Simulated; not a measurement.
# ClFH3OSi2 radical: one molecule under many settings, part 2 of 2

Gaussian basis; the settings change from run to run.

## (7) LC-wPBE/cc-pVTZ-DK

Options: restricted open-shell orbitals, a point charge of -1.00 e beside it.

in.yaml

```yaml
crystal:
  periodic: [false, false, false]
  atoms:
    - {symbol: F, position_ang: [-1.121324, 1.008719, -1.921490]}
    - {symbol: Si, position_ang: [-1.302592, -0.398647, -1.193575]}
    - {symbol: Cl, position_ang: [-0.844233, -1.863547, -2.547729]}
    - {symbol: O, position_ang: [-0.285380, -0.478872, 0.050638]}
    - {symbol: Si, position_ang: [0.697592, 0.262725, 1.147587]}
    - {symbol: H, position_ang: [0.004888, 1.444701, 1.716436]}
    - {symbol: H, position_ang: [1.949421, 0.685613, 0.475405]}
    - {symbol: H, position_ang: [0.993829, -0.717792, 2.216930]}
basis:
  gaussian: {orbitals: cc-pVTZ-DK, point_charges: [{charge: -1.00, position_ang: [5.537, 0.372, -0.390]}]}
magnetization: {spin_polarized: false, initial_magnetization: 1}
hamiltonian: {xc: {name: LC-wPBE}}
```

Run with:

```bash
$ dft run in.yaml --threads 4 --pin off --events-out ev --progress --plain --max-ram 10444MiB
```

What it wrote:

```text
Functional definition: LC-wPBE
  name "LC-wPBE"
  cite "Vydrov & Scuseria, J. Chem. Phys. 125, 234109 (2006) doi:10.1063/1.2409292"
  cite "Heyd & Scuseria, J. Chem. Phys. 120, 7274 (2004) doi:10.1063/1.1668634"
  cite "Ernzerhof & Perdew, J. Chem. Phys. 109, 3313 (1998) doi:10.1063/1.476928"
  cite "Perdew, Burke & Ernzerhof, Phys. Rev. Lett. 77, 3865 (1996) doi:10.1103/PhysRevLett.77.3865"
  parent pbe
  parameter omega = 0.4/bohr
  exchange = pbe_x_sr(omega) + exact_x_lr(omega)
  correlation = pbe_c
1309 factors; their error is unknown
388 factors; integrals over basis functions are off by at most 3.8e-5 eV
mean field evaluation 1: about -33157.3283 eV, gradient 5.6e1 eV
mean field evaluation 2: about -33155.2627 eV, gradient 6.8e1 eV
mean field evaluation 4: about -33162.4797 eV, gradient 3.2e0 eV
mean field evaluation 8: about -33162.5014 eV, gradient 4.7e-2 eV
mean field evaluation 16: about -33162.4266 eV, gradient 3.4e-5 eV
mean field -33162.42657857 eV, -1218.6966984625 hartree, gradient 3.4e-5 eV, S^2 0.750000; 0 other end points of the search recorded, 0 dependent functions left out
reference -33162.42657858 eV, -1218.6966984628 hartree; 33, 32 occupied and 171, 172 virtual orbitals, 1309 factors
Total energy: -33162.42657858 eV, -1218.6966984628 hartree
Relativity: scalar
```

It took 2 s on 4 threads of Intel Xeon 6975P-C, shared host; peak memory 0.53 GiB.

## (8) r2SCAN0/x2c-TZVPPall

Set apart from the defaults: D3(BJ) dispersion.

Changes to in.yaml since step 7:

```diff
@@ -12,4 +12,4 @@
 basis:
-  gaussian: {orbitals: cc-pVTZ-DK, point_charges: [{charge: -1.00, position_ang: [5.537, 0.372, -0.390]}]}
-magnetization: {spin_polarized: false, initial_magnetization: 1}
-hamiltonian: {xc: {name: LC-wPBE}}
+  gaussian: {orbitals: x2c-TZVPPall}
+magnetization: {spin_polarized: true, initial_magnetization: 1}
+hamiltonian: {xc: {name: r2SCAN0}, dispersion: d3bj}
```

Same command.

What it wrote:

```text
Warning: the engine holds no damping parameters fitted to this dispersion correction and functional, so the run takes those fitted to r2scan0 beside the three-body term, which d3bj leaves out (hamiltonian.dispersion, under Limitations)
Functional definition: r2SCAN0
  name "r2SCAN0"
  cite "Bursch, Neugebauer, Ehlert & Grimme, J. Chem. Phys. 156, 134105 (2022) doi:10.1063/5.0086040"
  cite "Furness, Kaplan, Ning, Perdew & Sun, J. Phys. Chem. Lett. 11, 8208 (2020) doi:10.1021/acs.jpclett.0c02405"
  cite "Furness, Kaplan, Ning, Perdew & Sun, J. Phys. Chem. Lett. 11, 9248 (2020) doi:10.1021/acs.jpclett.0c03077"
  parent r2scan
  parameter a = 0.25
  parameter k0 = 0.174
  parameter k1 = 0.065
  parameter a1 = 4.9479
  exchange = (1 - a)*r2scan_x(k0 = k0, k1 = k1, a1 = a1) + a*exact_x
  correlation = r2scan_c
1392 factors; their error is unknown
mean field evaluation 1: about -33162.8097 eV, gradient 4.1e1 eV
mean field evaluation 2: about -33154.7850 eV, gradient 6.3e1 eV
mean field evaluation 4: about -33167.9678 eV, gradient 3.6e0 eV
mean field evaluation 8: about -33168.0034 eV, gradient 5.4e-2 eV
mean field evaluation 16: about -33168.0742 eV, gradient 1.0e-4 eV
mean field -33168.07418113 eV, -1218.9042440283 hartree, gradient 3.6e-5 eV, S^2 0.752659; 0 other end points of the search recorded, 0 dependent functions left out
reference -33168.07419251 eV, -1218.9042444466 hartree; 33, 32 occupied and 197, 198 virtual orbitals, 1392 factors
Total energy: -33168.14226810 eV, -1218.9067461782 hartree
Relativity: scalar
```

It took 4.4 s on 4 threads of Intel Xeon 6975P-C, shared host; peak memory 0.93 GiB.

⟨S²⟩ 0.753.

## (9) wB97X/aug-cc-pVTZ

This run has restricted open-shell orbitals, atoms shaken by 0.08 Å.

in.yaml

```yaml
crystal:
  periodic: [false, false, false]
  atoms:
    - {symbol: F, position_ang: [-1.110272, 1.070860, -1.850784]}
    - {symbol: Si, position_ang: [-1.456040, -0.388220, -1.094899]}
    - {symbol: Cl, position_ang: [-0.787331, -1.886680, -2.586694]}
    - {symbol: O, position_ang: [-0.307543, -0.411511, 0.179028]}
    - {symbol: Si, position_ang: [0.667584, 0.094711, 1.227787]}
    - {symbol: H, position_ang: [0.046767, 1.423252, 1.666548]}
    - {symbol: H, position_ang: [1.996605, 0.739445, 0.356764]}
    - {symbol: H, position_ang: [1.105797, -0.743448, 2.025378]}
basis:
  gaussian: {orbitals: aug-cc-pVTZ}
magnetization: {spin_polarized: false, initial_magnetization: 1}
hamiltonian: {xc: {name: wB97X}}
output: {forces: true}
```

Same command.

What it wrote:

```text
Functional definition: wB97X
  name "wB97X"
  cite "Chai & Head-Gordon, J. Chem. Phys. 128, 084106 (2008) doi:10.1063/1.2834918"
  cite "Becke, J. Chem. Phys. 107, 8554 (1997) doi:10.1063/1.475007"
  parameter omega = 0.3/bohr
  parameter cx = 0.157706
  parameter cx1 = 0.726479
  parameter cx2 = 1.04760
  parameter cx3 = -5.70635
  parameter cx4 = 13.2794
  parameter css1 = -4.33879
  parameter css2 = 18.2308
  parameter css3 = -31.7430
  parameter css4 = 17.2901
  parameter cos1 = 2.37031
  parameter cos2 = -11.3995
  parameter cos3 = 6.58405
  parameter cos4 = -3.78132
  # The coefficients of nought are those of the uniform gas.
  exchange = spin_sum(e_x_unif_sr(omega)*poly(b97_u_x, 1 - cx, cx1, cx2, cx3, cx4)) + cx*exact_x_sr(omega)
      + exact_x_lr(omega)
  correlation = spin_sum(e_c_pw_same_spin*poly(b97_u_same, 1, css1, css2, css3, css4))
      + integral(e_c_pw_opposite_spin*poly(b97_u_opposite, 1, cos1, cos2, cos3, cos4))
1644 factors; their error is unknown
470 factors; integrals over basis functions are off by at most 2.8e-5 eV
mean field evaluation 1: about -33087.5205 eV, gradient 6.2e1 eV
mean field evaluation 2: about -33080.0423 eV, gradient 8.6e1 eV
mean field evaluation 4: about -33094.0186 eV, gradient 5.3e0 eV
mean field evaluation 8: about -33094.0800 eV, gradient 1.6e-1 eV
mean field evaluation 16: about -33094.1325 eV, gradient 1.1e-4 eV
mean field -33094.13252808 eV, -1216.1869383981 hartree, gradient 3.8e-5 eV, S^2 0.750000; 0 other end points of the search recorded, 0 dependent functions left out
the calculation of the forces begins
reference -33094.13246904 eV, -1216.1869362284 hartree; 33, 32 occupied and 278, 279 virtual orbitals, 1644 factors
Total energy: -33094.13246904 eV, -1216.1869362284 hartree
Atom 0 at    -1.110272     1.070860    -1.850784 Å, force    -0.855690    -1.795884     0.955165 eV/Å
Atom 1 at    -1.456040    -0.388220    -1.094899 Å, force     3.782744     0.624872    -0.667041 eV/Å
Atom 2 at    -0.787331    -1.886680    -2.586694 Å, force    -0.856673     1.326089     1.517666 eV/Å
Atom 3 at    -0.307543    -0.411511     0.179028 Å, force    -5.737863    -2.756735    -5.528332 eV/Å
Atom 4 at     0.667584     0.094711     1.227787 Å, force     2.600978     9.772635    -3.463274 eV/Å
Atom 5 at     0.046767     1.423252     1.666548 Å, force     0.332686    -0.822563     0.624142 eV/Å
Atom 6 at     1.996605     0.739445     0.356764 Å, force    -1.626960    -1.121544     1.336439 eV/Å
Atom 7 at     1.105797    -0.743448     2.025378 Å, force     2.360778    -5.226871     5.225236 eV/Å
Dipole moment:    -0.385372    -0.211990     0.431252 e Å
```

Wall time 14 s (4 threads of Intel Xeon 6975P-C, shared host); peak memory 1.9 GiB.

Largest force 10.689 eV/Å, dipole 2.96 D.

## (10) PBE/pcseg-2

This run has atoms shaken by 0.15 Å.

in.yaml

```yaml
crystal:
  periodic: [false, false, false]
  atoms:
    - {symbol: F, position_ang: [-1.144150, 1.127374, -1.966560]}
    - {symbol: Si, position_ang: [-1.120894, -0.499774, -1.235213]}
    - {symbol: Cl, position_ang: [-0.872151, -1.545490, -2.475166]}
    - {symbol: O, position_ang: [-0.640682, -0.301171, 0.052804]}
    - {symbol: Si, position_ang: [0.787119, 0.522379, 1.324874]}
    - {symbol: H, position_ang: [-0.026504, 1.335464, 1.565561]}
    - {symbol: H, position_ang: [1.814732, 0.734900, 0.702049]}
    - {symbol: H, position_ang: [1.049314, -0.651191, 2.345241]}
basis:
  gaussian: {orbitals: pcseg-2}
magnetization: {spin_polarized: true, initial_magnetization: 1}
hamiltonian: {xc: {name: PBE}}
output: {forces: true}
```

The command is unchanged.

What it wrote:

```text
Functional definition: PBE
  name "PBE"
  cite "Perdew, Burke & Ernzerhof, Phys. Rev. Lett. 77, 3865 (1996) doi:10.1103/PhysRevLett.77.3865"
  parent pbe
  parameter kappa = 0.804
  parameter beta = 0.06672455060314922
  exchange = pbe_x(kappa = kappa, mu = beta*pi^2/3)
  correlation = pbe_c(beta = beta)
1251 factors; their error is unknown
mean field evaluation 1: about -33059.0856 eV, gradient 5.9e1 eV
mean field evaluation 2: about -32953.3835 eV, gradient 1.5e2 eV
mean field evaluation 4: about -33070.0432 eV, gradient 2.2e1 eV
mean field evaluation 8: about -33071.9561 eV, gradient 2.7e-1 eV
mean field evaluation 16: about -33071.9061 eV, gradient 1.6e-3 eV
mean field -33071.90613851 eV, -1215.3701336471 hartree, gradient 1.1e-5 eV, S^2 0.753446; 1 other end points of the search recorded, 0 dependent functions left out
the calculation of the forces begins
reference -33071.90619314 eV, -1215.3701356547 hartree; 33, 32 occupied and 171, 172 virtual orbitals, 1251 factors
Total energy: -33071.90619314 eV, -1215.3701356547 hartree
Atom 0 at    -1.144150     1.127374    -1.966560 Å, force     0.084501    -2.103902     0.614900 eV/Å
Atom 1 at    -1.120894    -0.499774    -1.235213 Å, force    -9.041784    13.576923     1.061972 eV/Å
Atom 2 at    -0.872151    -1.545490    -2.475166 Å, force     3.562102   -12.667066   -14.576124 eV/Å
Atom 3 at    -0.640682    -0.301171     0.052804 Å, force     6.896135     1.700325    13.964856 eV/Å
Atom 4 at     0.787119     0.522379     1.324874 Å, force    -1.027278   -11.577928     1.424716 eV/Å
Atom 5 at    -0.026504     1.335464     1.565561 Å, force    -7.328818     8.189148     2.759470 eV/Å
Atom 6 at     1.814732     0.734900     0.702049 Å, force     7.208520     1.821423    -4.526031 eV/Å
Atom 7 at     1.049314    -0.651191     2.345241 Å, force    -0.353379     1.061078    -0.723759 eV/Å
Dipole moment:     0.450060    -0.343369     0.235730 e Å
```

Run time: 1.9 s. Hardware: 4 threads of Intel Xeon 6975P-C, shared host.

Largest force 19.637 eV/Å, dipole 2.95 D, ⟨S²⟩ 0.753.

## (11) The runs in one table

| level | charge | multiplicity | geometry | functions | energy (eV) | time |
| --- | --- | --- | --- | --- | --- | --- |
| revPBE/def2-mTZVPP | 0 | 2 | relaxed | 144 | -33089.681 | 1.1 s |
| B3LYP/aug-pcseg-2 | 0 | 2 | relaxed | 311 | -33100.537 | 7.5 s |
| HF/6-31++G** | 0 | 2 | relaxed | 125 | -33022.183 | 0.95 s |
| CAM-B3LYP/cc-pVTZ | 0 | 4 | relaxed | 204 | -33089.428 | 26 s |
| BHLYP/cc-pVTZ | 0 | 2 | relaxed | 204 | -33096.071 | 2.5 s |
| LC-wPBE/cc-pVTZ-DK | 0 | 2 | relaxed, point charge | 204 | -33162.427 | 2 s |
| r2SCAN0/x2c-TZVPPall | 0 | 2 | relaxed | 230 | -33168.142 | 4.4 s |
| wB97X/aug-cc-pVTZ | 0 | 2 | shaken | 311 | -33094.132 | 14 s |
| PBE/pcseg-2 | 0 | 2 | shaken | 204 | -33071.906 | 1.9 s |

## (12) Outcome

What follows sums up all 2 parts.

| quantity | value |
| --- | --- |
| runs | 9 |
| quickest | HF/6-31++G**, 0.95 s |
| slowest | CAM-B3LYP/cc-pVTZ, 26 s |
| spread of total energies, same state and geometry | 146.0 eV |
| dipole, same state and geometry | 1.60 to 2.13 D |

What this shows: Run time spans a factor of 27, from HF/6-31++G** to CAM-B3LYP/cc-pVTZ. The jobs differ in tasks and options as well as level. The totals spread over 146 eV; they can't be compared across methods or bases. Some of these runs are scalar-relativistic and others not, which shifts the totals of all-electron atoms past neon by eV; core potentials, where a basis has them, take the core out of the total altogether. At the PBE0-D4/def2-TZVP geometry and in the same state, runs without warnings or point charges leave forces up to 0.47 eV/Å (HF/6-31++G**), against 19.6 eV/Å where the atoms were moved.
